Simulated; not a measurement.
# CH2BF2N: one molecule under many settings

Aim: run CH2BF2N under a spread of inputs, and see what each costs and gives.

Method: the settings change from run to run; program: unnamed code, Gaussian basis.

## 1. The geometry

An earlier PBE0-D4 in a triple-zeta def2 set relaxation fixed the geometry.

SMILES `C=NB(F)F`, 7 atoms, charge 0, spin multiplicity 1.

Atoms are counted from 1 here; the program's logs count them from 0.

Bond lengths: C1–N2 1.246 Å, C1–H6 1.097 Å, C1–H7 1.094 Å, N2–B3 1.401 Å, B3–F4 1.325 Å, B3–F5 1.325 Å. Angles: N2–C1–H6 123.4°, N2–C1–H7 120.5°, H6–C1–H7 116.1°, C1–N2–B3 142.5°, N2–B3–F4 121.0°, N2–B3–F5 121.0°, F4–B3–F5 117.8°.

## 2. MP2/def2-mTZVPP

Options: correlated electrons set to outside_noble_gas, high accuracy, the search for lower states set to off.

in.yaml reads:

```yaml
crystal:
  periodic: [false, false, false]
  atoms:
    - {symbol: C, position_ang: [-0.782033, 0.246341, 0.962150]}
    - {symbol: N, position_ang: [0.281122, 0.202199, 0.313259]}
    - {symbol: B, position_ang: [0.822916, -0.228131, -0.905428]}
    - {symbol: F, position_ang: [1.379791, -1.425148, -1.019313]}
    - {symbol: F, position_ang: [0.899614, 0.590565, -1.944552]}
    - {symbol: H, position_ang: [-1.734237, -0.151968, 0.589592]}
    - {symbol: H, position_ang: [-0.805872, 0.698141, 1.958693]}
basis:
  gaussian: {orbitals: def2-mTZVPP}
hamiltonian: {xc: {name: HF}}
correlation: {method: mp2, electrons: outside_noble_gas}
accuracy: high
scf: {lower_state_search: off}
output: {forces: true}
```

On the command line:

```bash
$ dft run in.yaml --threads 2 --pin off --events-out ev --progress --plain --max-ram 4352MiB
```

Log, shortened:

```text
Functional definition: HF
  name "HF"
  cite "Fock, Z. Phys. 61, 126 (1930) doi:10.1007/BF01340294"
  parent pbe
[...]
2422 factors; integrals over basis functions are off by at most 4.4e-9 eV
[...]
mean field -8634.31499390 eV, -317.3052234770 hartree, gradient 7.8e-8 eV, S^2 0.000000; 0 other end points of the search recorded, 0 dependent functions left out
5 core orbitals not correlated: weight in the atoms' cores, before any rotation towards them, 1.000 or more for the frozen orbitals, at most 0.000 for the correlated occupied ones
reference -8634.31499390 eV, -317.3052234770 hartree; 14, 14 occupied and 101, 101 virtual orbitals, 2422 factors
second order -22.02896728 eV of doubles, -0.00000000 eV of singles
[...]
Total energy: -8656.34396118 eV, -318.1147730927 hartree
Atom 0 at    -0.782033     0.246341     0.962150 Å, force    -1.138623     0.023794     0.643805 eV/Å
Atom 1 at     0.281122     0.202199     0.313259 Å, force     0.895373     0.108491    -0.229034 eV/Å
Atom 2 at     0.822916    -0.228131    -0.905428 Å, force    -0.089242    -0.019000     0.004860 eV/Å
Atom 3 at     1.379791    -1.425148    -1.019313 Å, force     0.159911    -0.353230    -0.015297 eV/Å
Atom 4 at     0.899614     0.590565    -1.944552 Å, force     0.015223     0.253090    -0.293641 eV/Å
Atom 5 at    -1.734237    -0.151968     0.589592 Å, force     0.143890     0.062055     0.059996 eV/Å
Atom 6 at    -0.805872     0.698141     1.958693 Å, force     0.013467    -0.075200    -0.170690 eV/Å
Dipole moment:    -0.484093     0.048567     0.357400 e Å
Checks for a lower state left out: starts, cluster_reference, orbital_swaps, neighbouring_geometries, increment
```

It took 8 s on 2 threads of Arm Neoverse V2, shared host; peak memory 0.58 GiB.

Largest force 1.308 eV/Å, dipole 2.90 D.

## 3. revPBE0/def2-TZVPP

This run has a point charge of 2.00 e beside it, D3(BJ) with three-body dispersion, the search for lower states set to light.

Edit in.yaml of step 2 so:

```diff
@@ -11,7 +11,5 @@
 basis:
-  gaussian: {orbitals: def2-mTZVPP}
-hamiltonian: {xc: {name: HF}}
-correlation: {method: mp2, electrons: outside_noble_gas}
-accuracy: high
-scf: {lower_state_search: off}
+  gaussian: {orbitals: def2-TZVPP, point_charges: [{charge: 2.00, position_ang: [5.663, 0.770, 0.306]}]}
+hamiltonian: {xc: {name: revPBE0}, dispersion: d3bjatm}
+scf: {lower_state_search: light}
 output: {forces: true}
```

Launched as before.

Log, shortened:

```text
Functional definition: revPBE0
  name "revPBE0"
  cite "Zhang & Yang, Phys. Rev. Lett. 80, 890 (1998) doi:10.1103/PhysRevLett.80.890"
  cite "Adamo & Barone, J. Chem. Phys. 110, 6158 (1999) doi:10.1063/1.478522"
  cite "Perdew, Burke & Ernzerhof, Phys. Rev. Lett. 77, 3865 (1996) doi:10.1103/PhysRevLett.77.3865"
[...]
934 factors; their error is unknown
[...]
mean field -8672.62652808 eV, -318.7131463894 hartree, gradient 6.4e-5 eV, S^2 0.000000; 0 other end points of the search recorded, 0 dependent functions left out
[...]
reference -8672.62656508 eV, -318.7131477492 hartree; 19, 19 occupied and 164, 164 virtual orbitals, 934 factors
Total energy: -8672.84780690 eV, -318.7212782363 hartree
Atom 0 at    -0.782033     0.246341     0.962150 Å, force    -0.584262     0.034271     0.365760 eV/Å
Atom 1 at     0.281122     0.202199     0.313259 Å, force     0.809608    -0.019081    -0.293111 eV/Å
Atom 2 at     0.822916    -0.228131    -0.905428 Å, force    -1.056458     0.114476     0.165438 eV/Å
Atom 3 at     1.379791    -1.425148    -1.019313 Å, force     0.537866    -0.246471     0.006740 eV/Å
Atom 4 at     0.899614     0.590565    -1.944552 Å, force     0.343442     0.153962    -0.133000 eV/Å
Atom 5 at    -1.734237    -0.151968     0.589592 Å, force     0.107865     0.037157    -0.004604 eV/Å
Atom 6 at    -0.805872     0.698141     1.958693 Å, force    -0.023387    -0.028671    -0.054162 eV/Å
Dipole moment:    -0.767039     0.032185     0.400216 e Å
```

Run time: 2.8 s. Hardware: 2 threads of Arm Neoverse V2, shared host.

Largest force 1.075 eV/Å, dipole 4.16 D.

## 4. B2GP-PLYP/cc-pVDZ

Options: charge -1, multiplicity 2, a grid of angular degree 47, relativity set to scalar, the search for lower states set to full.

Edit in.yaml of step 3 so:

```diff
@@ -11,5 +11,7 @@
 basis:
-  gaussian: {orbitals: def2-TZVPP, point_charges: [{charge: 2.00, position_ang: [5.663, 0.770, 0.306]}]}
-hamiltonian: {xc: {name: revPBE0}, dispersion: d3bjatm}
-scf: {lower_state_search: light}
+  gaussian: {orbitals: cc-pVDZ, final_grid: {core_spheres: 20, valence_spheres: 16, degree: 47}}
+total_charge: -1
+magnetization: {spin_polarized: true, initial_magnetization: 1}
+hamiltonian: {xc: {name: B2GP-PLYP}, pseudopotentials: {relativity: scalar}}
+scf: {lower_state_search: full}
 output: {forces: true}
```

Launched as before.

Log, shortened:

```text
Functional definition: B2GP-PLYP
  name "B2GP-PLYP"
  cite "Karton, Tarnopolsky, Lamère, Schatz & Martin, J. Phys. Chem. A 112, 12868 (2008) doi:10.1021/jp801805p"
  cite "Becke, Phys. Rev. A 38, 3098 (1988) doi:10.1103/PhysRevA.38.3098"
  cite "Lee, Yang & Parr, Phys. Rev. B 37, 785 (1988) doi:10.1103/PhysRevB.37.785"
[...]
740 factors; integrals over basis functions are off by at most 9.1e-4 eV
[...]
mean field -8659.69095861 eV, -318.2377729795 hartree, gradient 3.6e-6 eV, S^2 0.757777; 5 other end points of the search recorded, 0 dependent functions left out
5 core orbitals not correlated: weight in the atoms' cores, before any rotation towards them, 1.000 or more for the frozen orbitals, at most 0.000 for the correlated occupied ones
reference -8659.69106197 eV, -318.2377767780 hartree; 15, 14 occupied and 60, 61 virtual orbitals, 740 factors
second order -23.13070535 eV of doubles, -0.00000000 eV of singles
[...]
Total energy: -8668.01811590 eV, -318.5437903655 hartree
Relativity: scalar
Atom 0 at    -0.782033     0.246341     0.962150 Å, force    -6.013022     0.358679     3.908422 eV/Å
Atom 1 at     0.281122     0.202199     0.313259 Å, force     7.076960    -1.006945    -5.875388 eV/Å
Atom 2 at     0.822916    -0.228131    -0.905428 Å, force    -2.346997     1.778782     5.094354 eV/Å
Atom 3 at     1.379791    -1.425148    -1.019313 Å, force     1.302269    -1.985249    -1.156859 eV/Å
Atom 4 at     0.899614     0.590565    -1.944552 Å, force     0.639500     0.799272    -2.434387 eV/Å
Atom 5 at    -1.734237    -0.151968     0.589592 Å, force    -0.403881    -0.059250     0.081491 eV/Å
Atom 6 at    -0.805872     0.698141     1.958693 Å, force    -0.254829     0.114710     0.382368 eV/Å
Dipole moment:     0.342314    -0.203544    -0.621156 e Å
```

Wall time 17 s (2 threads of Arm Neoverse V2, shared host).

Largest force 9.253 eV/Å, ⟨S²⟩ 0.758.

## 5. MP2/cc-pVDZ

Options: charge +1, multiplicity 2, restricted open-shell orbitals, high accuracy.

Edit in.yaml of step 4 so:

```diff
@@ -11,7 +11,8 @@
 basis:
-  gaussian: {orbitals: cc-pVDZ, final_grid: {core_spheres: 20, valence_spheres: 16, degree: 47}}
-total_charge: -1
-magnetization: {spin_polarized: true, initial_magnetization: 1}
-hamiltonian: {xc: {name: B2GP-PLYP}, pseudopotentials: {relativity: scalar}}
-scf: {lower_state_search: full}
+  gaussian: {orbitals: cc-pVDZ}
+total_charge: 1
+magnetization: {spin_polarized: false, initial_magnetization: 1}
+hamiltonian: {xc: {name: HF}}
+correlation: {method: mp2}
+accuracy: high
 output: {forces: true}
```

The command is unchanged.

Log, shortened:

```text
Functional definition: HF
  name "HF"
  cite "Fock, Z. Phys. 61, 126 (1930) doi:10.1007/BF01340294"
  parent pbe
[...]
1775 factors; integrals over basis functions are off by at most 3.0e-9 eV
[...]
mean field -8621.74844390 eV, -316.8434112822 hartree, gradient 1.6e-8 eV, S^2 0.750000; 2 other end points of the search recorded, 0 dependent functions left out
5 core orbitals not correlated: weight in the atoms' cores, before any rotation towards them, 1.000 or more for the frozen orbitals, at most 0.000 for the correlated occupied ones
reference -8621.74844390 eV, -316.8434112822 hartree; 14, 13 occupied and 61, 62 virtual orbitals, 1775 factors
second order -19.01173611 eV of doubles, -0.08665203 eV of singles
[...]
Total energy: -8640.84683204 eV, -317.5452641013 hartree
Atom 0 at    -0.782033     0.246341     0.962150 Å, force     0.712672     0.448540     0.606578 eV/Å
Atom 1 at     0.281122     0.202199     0.313259 Å, force    -2.951721     0.664175     2.980825 eV/Å
Atom 2 at     0.822916    -0.228131    -0.905428 Å, force     3.778333    -1.501102    -5.232501 eV/Å
Atom 3 at     1.379791    -1.425148    -1.019313 Å, force    -0.748939     0.455192     0.728627 eV/Å
Atom 4 at     0.899614     0.590565    -1.944552 Å, force    -0.636341    -0.016932     0.945259 eV/Å
Atom 5 at    -1.734237    -0.151968     0.589592 Å, force    -0.271365    -0.299240    -0.510678 eV/Å
Atom 6 at    -0.805872     0.698141     1.958693 Å, force     0.117361     0.249368     0.481890 eV/Å
Dipole moment:    -0.976681     0.310274     1.183357 e Å
```

It took 6 s on 2 threads of Arm Neoverse V2, shared host.

Largest force 6.626 eV/Å.

## 6. PBE0/aug-cc-pVTZ

Set apart from the defaults: charge +1, multiplicity 2.

Edit in.yaml of step 5 so:

```diff
@@ -11,8 +11,6 @@
 basis:
-  gaussian: {orbitals: cc-pVDZ}
+  gaussian: {orbitals: aug-cc-pVTZ}
 total_charge: 1
-magnetization: {spin_polarized: false, initial_magnetization: 1}
-hamiltonian: {xc: {name: HF}}
-correlation: {method: mp2}
-accuracy: high
+magnetization: {spin_polarized: true, initial_magnetization: 1}
+hamiltonian: {xc: {name: PBE0}}
 output: {forces: true}
```

Same command.

Log, shortened:

```text
Functional definition: PBE0
  name "PBE0"
  cite "Adamo & Barone, J. Chem. Phys. 110, 6158 (1999) doi:10.1063/1.478522"
  cite "Perdew, Burke & Ernzerhof, Phys. Rev. Lett. 77, 3865 (1996) doi:10.1103/PhysRevLett.77.3865"
  parent pbe
[...]
1187 factors; their error is unknown
[...]
mean field -8656.68833316 eV, -318.1274285297 hartree, gradient 9.3e-6 eV, S^2 0.760828; 0 other end points of the search recorded, 0 dependent functions left out
[...]
reference -8656.68836663 eV, -318.1274297596 hartree; 19, 18 occupied and 257, 258 virtual orbitals, 1187 factors
Total energy: -8656.68836663 eV, -318.1274297596 hartree
Atom 0 at    -0.782033     0.246341     0.962150 Å, force     1.697163     0.375203    -0.065028 eV/Å
Atom 1 at     0.281122     0.202199     0.313259 Å, force    -3.656546     0.439781     2.858767 eV/Å
Atom 2 at     0.822916    -0.228131    -0.905428 Å, force     3.690181    -1.411306    -4.991248 eV/Å
Atom 3 at     1.379791    -1.425148    -1.019313 Å, force    -1.054808     1.222949     0.713825 eV/Å
Atom 4 at     0.899614     0.590565    -1.944552 Å, force    -0.623662    -0.586412     1.544287 eV/Å
Atom 5 at    -1.734237    -0.151968     0.589592 Å, force    -0.093607    -0.165636    -0.312056 eV/Å
Atom 6 at    -0.805872     0.698141     1.958693 Å, force     0.041279     0.125421     0.251453 eV/Å
Dipole moment:    -1.003545     0.309482     1.195607 e Å
```

It took 12 s on 2 threads of Arm Neoverse V2, shared host; peak memory 0.82 GiB.

Largest force 6.366 eV/Å, ⟨S²⟩ 0.761.

## 7. B3LYP/aug-cc-pVDZ

Edit in.yaml of step 6 so:

```diff
@@ -11,6 +11,3 @@
 basis:
-  gaussian: {orbitals: aug-cc-pVTZ}
-total_charge: 1
-magnetization: {spin_polarized: true, initial_magnetization: 1}
-hamiltonian: {xc: {name: PBE0}}
-output: {forces: true}
+  gaussian: {orbitals: aug-cc-pVDZ}
+hamiltonian: {xc: {name: B3LYP}}
```

Same command.

Log, shortened:

```text
Functional definition: B3LYP
  name "B3LYP"
  cite "Stephens, Devlin, Chabalowski & Frisch, J. Phys. Chem. 98, 11623 (1994) doi:10.1021/j100096a001"
  cite "Becke, Phys. Rev. A 38, 3098 (1988) doi:10.1103/PhysRevA.38.3098"
  cite "Lee, Yang & Parr, Phys. Rev. B 37, 785 (1988) doi:10.1103/PhysRevB.37.785"
  cite "Vosko, Wilk & Nusair, Can. J. Phys. 58, 1200 (1980) doi:10.1139/p80-159"
[...]
1149 factors; their error is unknown
[...]
mean field -8673.85153450 eV, -318.7581645453 hartree, gradient 1.7e-5 eV, S^2 0.000000; 0 other end points of the search recorded, 0 dependent functions left out
reference -8673.85183545 eV, -318.7581756050 hartree; 19, 19 occupied and 114, 114 virtual orbitals, 1149 factors
Total energy: -8673.85183545 eV, -318.7581756050 hartree
```

It took 2.2 s on 2 threads of Arm Neoverse V2, shared host.

## 8. wB97X/aug-cc-pVDZ

Set apart from the defaults: unrestricted orbitals, relativity set to none, high accuracy, the search for lower states set to off.

Edit in.yaml of step 7 so:

```diff
@@ -12,2 +12,6 @@
   gaussian: {orbitals: aug-cc-pVDZ}
-hamiltonian: {xc: {name: B3LYP}}
+magnetization: {spin_polarized: true, initial_magnetization: 0}
+hamiltonian: {xc: {name: wB97X}, pseudopotentials: {relativity: none}}
+accuracy: high
+scf: {lower_state_search: off}
+output: {forces: true}
```

Same command.

Log, shortened:

```text
Functional definition: wB97X
  name "wB97X"
  cite "Chai & Head-Gordon, J. Chem. Phys. 128, 084106 (2008) doi:10.1063/1.2834918"
  cite "Becke, J. Chem. Phys. 107, 8554 (1997) doi:10.1063/1.475007"
[...]
  # The coefficients of nought are those of the uniform gas.
[...]
      + exact_x_lr(omega)
[...]
      + integral(e_c_pw_opposite_spin*poly(b97_u_opposite, 1, cos1, cos2, cos3, cos4))
[...]
2629 factors; integrals over basis functions are off by at most 2.8e-9 eV
524 factors; integrals over basis functions are off by at most 1.7e-9 eV
[...]
mean field -8671.59758132 eV, -318.6753332937 hartree, gradient 8.1e-8 eV, S^2 0.000000; 0 other end points of the search recorded, 0 dependent functions left out
[...]
reference -8671.59757350 eV, -318.6753330061 hartree; 19, 19 occupied and 114, 114 virtual orbitals, 2629 factors
Total energy: -8671.59757350 eV, -318.6753330061 hartree
Atom 0 at    -0.782033     0.246341     0.962150 Å, force    -0.510321    -0.009111     0.245450 eV/Å
Atom 1 at     0.281122     0.202199     0.313259 Å, force     0.602091     0.106424    -0.081005 eV/Å
Atom 2 at     0.822916    -0.228131    -0.905428 Å, force    -0.375618     0.172438     0.570525 eV/Å
Atom 3 at     1.379791    -1.425148    -1.019313 Å, force     0.369411    -0.808422    -0.094145 eV/Å
Atom 4 at     0.899614     0.590565    -1.944552 Å, force     0.048475     0.537826    -0.712119 eV/Å
Atom 5 at    -1.734237    -0.151968     0.589592 Å, force    -0.151375    -0.077927    -0.091364 eV/Å
Atom 6 at    -0.805872     0.698141     1.958693 Å, force     0.017338     0.078772     0.162659 eV/Å
Dipole moment:    -0.494088     0.049516     0.364664 e Å
Checks for a lower state left out: stability, starts, cluster_reference, orbital_swaps, neighbouring_geometries, increment
```

Wall time 26 s (2 threads of Arm Neoverse V2, shared host); peak memory 0.72 GiB.

Largest force 0.894 eV/Å, dipole 2.96 D, ⟨S²⟩ 0.000.

## 9. revPBE/def2-TZVPD

Set apart from the defaults: charge +1, multiplicity 2, atoms shaken by 0.08 Å, a grid of angular degree 23, D4 dispersion, high accuracy, the search for lower states set to light.

in.yaml reads:

```yaml
crystal:
  periodic: [false, false, false]
  atoms:
    - {symbol: C, position_ang: [-0.706439, 0.244867, 0.990656]}
    - {symbol: N, position_ang: [0.322744, 0.448567, 0.395992]}
    - {symbol: B, position_ang: [0.861758, -0.253641, -0.966036]}
    - {symbol: F, position_ang: [1.362281, -1.409080, -0.963187]}
    - {symbol: F, position_ang: [0.783908, 0.589300, -1.965335]}
    - {symbol: H, position_ang: [-1.707788, -0.143987, 0.628967]}
    - {symbol: H, position_ang: [-0.741434, 0.818788, 1.878439]}
basis:
  gaussian: {orbitals: def2-TZVPD, final_grid: {core_spheres: 8, valence_spheres: 7, degree: 23}}
total_charge: 1
magnetization: {spin_polarized: true, initial_magnetization: 1}
hamiltonian: {xc: {name: revPBE}, dispersion: d4}
accuracy: high
scf: {lower_state_search: light}
output: {forces: true}
```

The command is unchanged.

Log, shortened:

```text
Functional definition: revPBE
  name "revPBE"
  cite "Zhang & Yang, Phys. Rev. Lett. 80, 890 (1998) doi:10.1103/PhysRevLett.80.890"
  cite "Perdew, Burke & Ernzerhof, Phys. Rev. Lett. 77, 3865 (1996) doi:10.1103/PhysRevLett.77.3865"
[...]
3337 factors; integrals over basis functions are off by at most 3.8e-9 eV
[...]
mean field -8663.23977441 eV, -318.3681895549 hartree, gradient 6.8e-8 eV, S^2 0.755357; 0 other end points of the search recorded, 0 dependent functions left out
[...]
reference -8663.23978064 eV, -318.3681897839 hartree; 19, 18 occupied and 190, 191 virtual orbitals, 3337 factors
Total energy: -8663.55566598 eV, -318.3797983559 hartree
Atom 0 at    -0.706439     0.244867     0.990656 Å, force    -2.533611     0.514754     0.295391 eV/Å
Atom 1 at     0.322744     0.448567     0.395992 Å, force     2.058745    -2.016408    -3.122794 eV/Å
Atom 2 at     0.861758    -0.253641    -0.966036 Å, force     0.129113     3.141761    -0.064978 eV/Å
Atom 3 at     1.362281    -1.409080    -0.963187 Å, force     0.424397    -1.775395     0.434137 eV/Å
Atom 4 at     0.783908     0.589300    -1.965335 Å, force    -0.219344    -0.276293     0.104570 eV/Å
Atom 5 at    -1.707788    -0.143987     0.628967 Å, force     0.688641    -0.251040     0.050714 eV/Å
Atom 6 at    -0.741434     0.818788     1.878439 Å, force    -0.547940     0.662621     2.302960 eV/Å
Dipole moment:    -0.771023     0.151786     0.906054 e Å
```

Wall time 15 s (2 threads of Arm Neoverse V2, shared host); peak memory 0.99 GiB.

Largest force 4.249 eV/Å, ⟨S²⟩ 0.755.

## 10. revPBE/6-31++G**

Set apart from the defaults: charge -1, multiplicity 2, finite nuclei, a point charge of -1.00 e beside it, D4 dispersion.

in.yaml reads:

```yaml
crystal:
  periodic: [false, false, false]
  atoms:
    - {symbol: C, position_ang: [-0.782033, 0.246341, 0.962150]}
    - {symbol: N, position_ang: [0.281122, 0.202199, 0.313259]}
    - {symbol: B, position_ang: [0.822916, -0.228131, -0.905428]}
    - {symbol: F, position_ang: [1.379791, -1.425148, -1.019313]}
    - {symbol: F, position_ang: [0.899614, 0.590565, -1.944552]}
    - {symbol: H, position_ang: [-1.734237, -0.151968, 0.589592]}
    - {symbol: H, position_ang: [-0.805872, 0.698141, 1.958693]}
basis:
  gaussian: {orbitals: "6-31++G**", nuclear_model: gaussian, point_charges: [{charge: -1.00, position_ang: [5.621, -0.514, -0.047]}]}
total_charge: -1
magnetization: {spin_polarized: true, initial_magnetization: 1}
hamiltonian: {xc: {name: revPBE}, dispersion: d4}
output: {forces: true}
```

The command is unchanged.

Log, shortened:

```text
Functional definition: revPBE
  name "revPBE"
  cite "Zhang & Yang, Phys. Rev. Lett. 80, 890 (1998) doi:10.1103/PhysRevLett.80.890"
  cite "Perdew, Burke & Ernzerhof, Phys. Rev. Lett. 77, 3865 (1996) doi:10.1103/PhysRevLett.77.3865"
[...]
991 factors; their error is unknown
[...]
mean field -8667.92650850 eV, -318.5404238557 hartree, gradient 1.2e-5 eV, S^2 0.750209; 5 other end points of the search recorded, 0 dependent functions left out
[...]
reference -8667.92656975 eV, -318.5404261066 hartree; 20, 19 occupied and 87, 88 virtual orbitals, 991 factors
Total energy: -8668.37267943 eV, -318.5568203349 hartree
Atom 0 at    -0.782033     0.246341     0.962150 Å, force    -1.538028    -0.038795     0.910050 eV/Å
Atom 1 at     0.281122     0.202199     0.313259 Å, force     1.846168     0.011149    -0.993109 eV/Å
Atom 2 at     0.822916    -0.228131    -0.905428 Å, force    -0.536594     0.184485     1.405845 eV/Å
Atom 3 at     1.379791    -1.425148    -1.019313 Å, force     0.588978    -1.361426    -0.259867 eV/Å
Atom 4 at     0.899614     0.590565    -1.944552 Å, force     0.097268     1.060174    -1.462501 eV/Å
Atom 5 at    -1.734237    -0.151968     0.589592 Å, force    -0.505489    -0.064090    -0.011325 eV/Å
Atom 6 at    -0.805872     0.698141     1.958693 Å, force    -0.175199     0.212991     0.416676 eV/Å
Dipole moment:     2.468312    -0.336671    -1.215138 e Å
```

Run time: 11 s. Hardware: 2 threads of Arm Neoverse V2, shared host.

Largest force 2.096 eV/Å, ⟨S²⟩ 0.750.

## 11. All runs side by side

```
             level  charge  multiplicity               geometry  functions  energy (eV)   time
   MP2/def2-mTZVPP       0             1                relaxed        120    -8656.344    8 s
revPBE0/def2-TZVPP       0             1  relaxed, point charge        183    -8672.848  2.8 s
 B2GP-PLYP/cc-pVDZ      -1             2                relaxed         80    -8668.018   17 s
       MP2/cc-pVDZ       1             2                relaxed         80    -8640.847    6 s
  PBE0/aug-cc-pVTZ       1             2                relaxed        276    -8656.688   12 s
 B3LYP/aug-cc-pVDZ       0             1                relaxed        133    -8673.852  2.2 s
 wB97X/aug-cc-pVDZ       0             1                relaxed        133    -8671.598   26 s
 revPBE/def2-TZVPD       1             2                 shaken        209    -8663.556   15 s
  revPBE/6-31++G**      -1             2  relaxed, point charge        107    -8668.373   11 s
```

## 12. Summary of results

| quantity | value |
| --- | --- |
| runs | 9 |
| quickest | B3LYP/aug-cc-pVDZ, 2.2 s |
| slowest | wB97X/aug-cc-pVDZ, 26 s |
| spread of total energies, same state and geometry | 17.5 eV |
| dipole, same state and geometry | 2.90 to 2.96 D |

Run time spans a factor of 12, from B3LYP/aug-cc-pVDZ to wB97X/aug-cc-pVDZ. The jobs differ in tasks and options as well as level. The totals spread over 18 eV; they can't be compared across methods or bases. At the PBE0-D4/def2-TZVP geometry and in the same state, runs without warnings or point charges leave forces up to 1.31 eV/Å (MP2/def2-mTZVPP).
